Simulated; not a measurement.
Input:

```yaml
crystal:
  lattice:
    - [5.801, 0.0, 0.0]
    - [0.0, 5.658, 0.0]
    - [0.0, 0.0, 15.186511]
  atoms:
    - { symbol: W, position: [0.0, 0.0, 0.0658479] }
    - { symbol: C, position: [0.0, 0.25, 0.1761171] }
    - { symbol: W, position: [0.25, 0.0, 0.2312517] }
    - { symbol: C, position: [0.25, 0.25, 0.3415209] }
    - { symbol: W, position: [0.0, 0.5, 0.0658479] }
    - { symbol: C, position: [0.0, 0.75, 0.1761171] }
    - { symbol: W, position: [0.25, 0.5, 0.2312517] }
    - { symbol: C, position: [0.25, 0.75, 0.3415209] }
    - { symbol: W, position: [0.5, 0.0, 0.0658479] }
    - { symbol: C, position: [0.5, 0.25, 0.1761171] }
    - { symbol: W, position: [0.75, 0.0, 0.2312517] }
    - { symbol: C, position: [0.75, 0.25, 0.3415209] }
    - { symbol: W, position: [0.5, 0.5, 0.0658479] }
    - { symbol: C, position: [0.5, 0.75, 0.1761171] }
    - { symbol: W, position: [0.75, 0.5, 0.2312517] }
    - { symbol: C, position: [0.75, 0.75, 0.3415209] }
    - { symbol: B, position: [0.4940381, 0.4924438, 0.4455606] }
    - { symbol: F, position: [0.3093639, 0.6256961, 0.4584997] }
    - { symbol: F, position: [0.4738233, 0.2618479, 0.4584997] }
    - { symbol: F, position: [0.698927, 0.5897875, 0.4584997] }
basis:
  ecutwfc: 420.0
kpoints:
  mp_grid: { grid: [3, 3, 1] }
hamiltonian:
  xc: pbe
  dispersion: d3bj
  pseudopotentials: { kind: paw, paw: { folder: soft_1 } }
scf:
  occupations: { method: fermi_dirac, width: 0.1 }
  lower_state_search: "off"
relax:
  f_tol: 0.08
  max_steps: 25
  adjacent_minimum: "off"
  constraints: [{ sites: [0, 4, 8, 12] }]
```

Command:

```bash
$ dft run input.yaml --threads 2 --pin off --max-ram 5120MiB --backend cpu --events-out ev --progress --plain --runs-dir out
```

Hardware: 2 threads of Arm Neoverse V2, on a shared host.

Task: Roughly how long does this run take, and how much memory?

Result: 4.3 min, with a peak of 0.93 GiB, for 25 ionic steps.
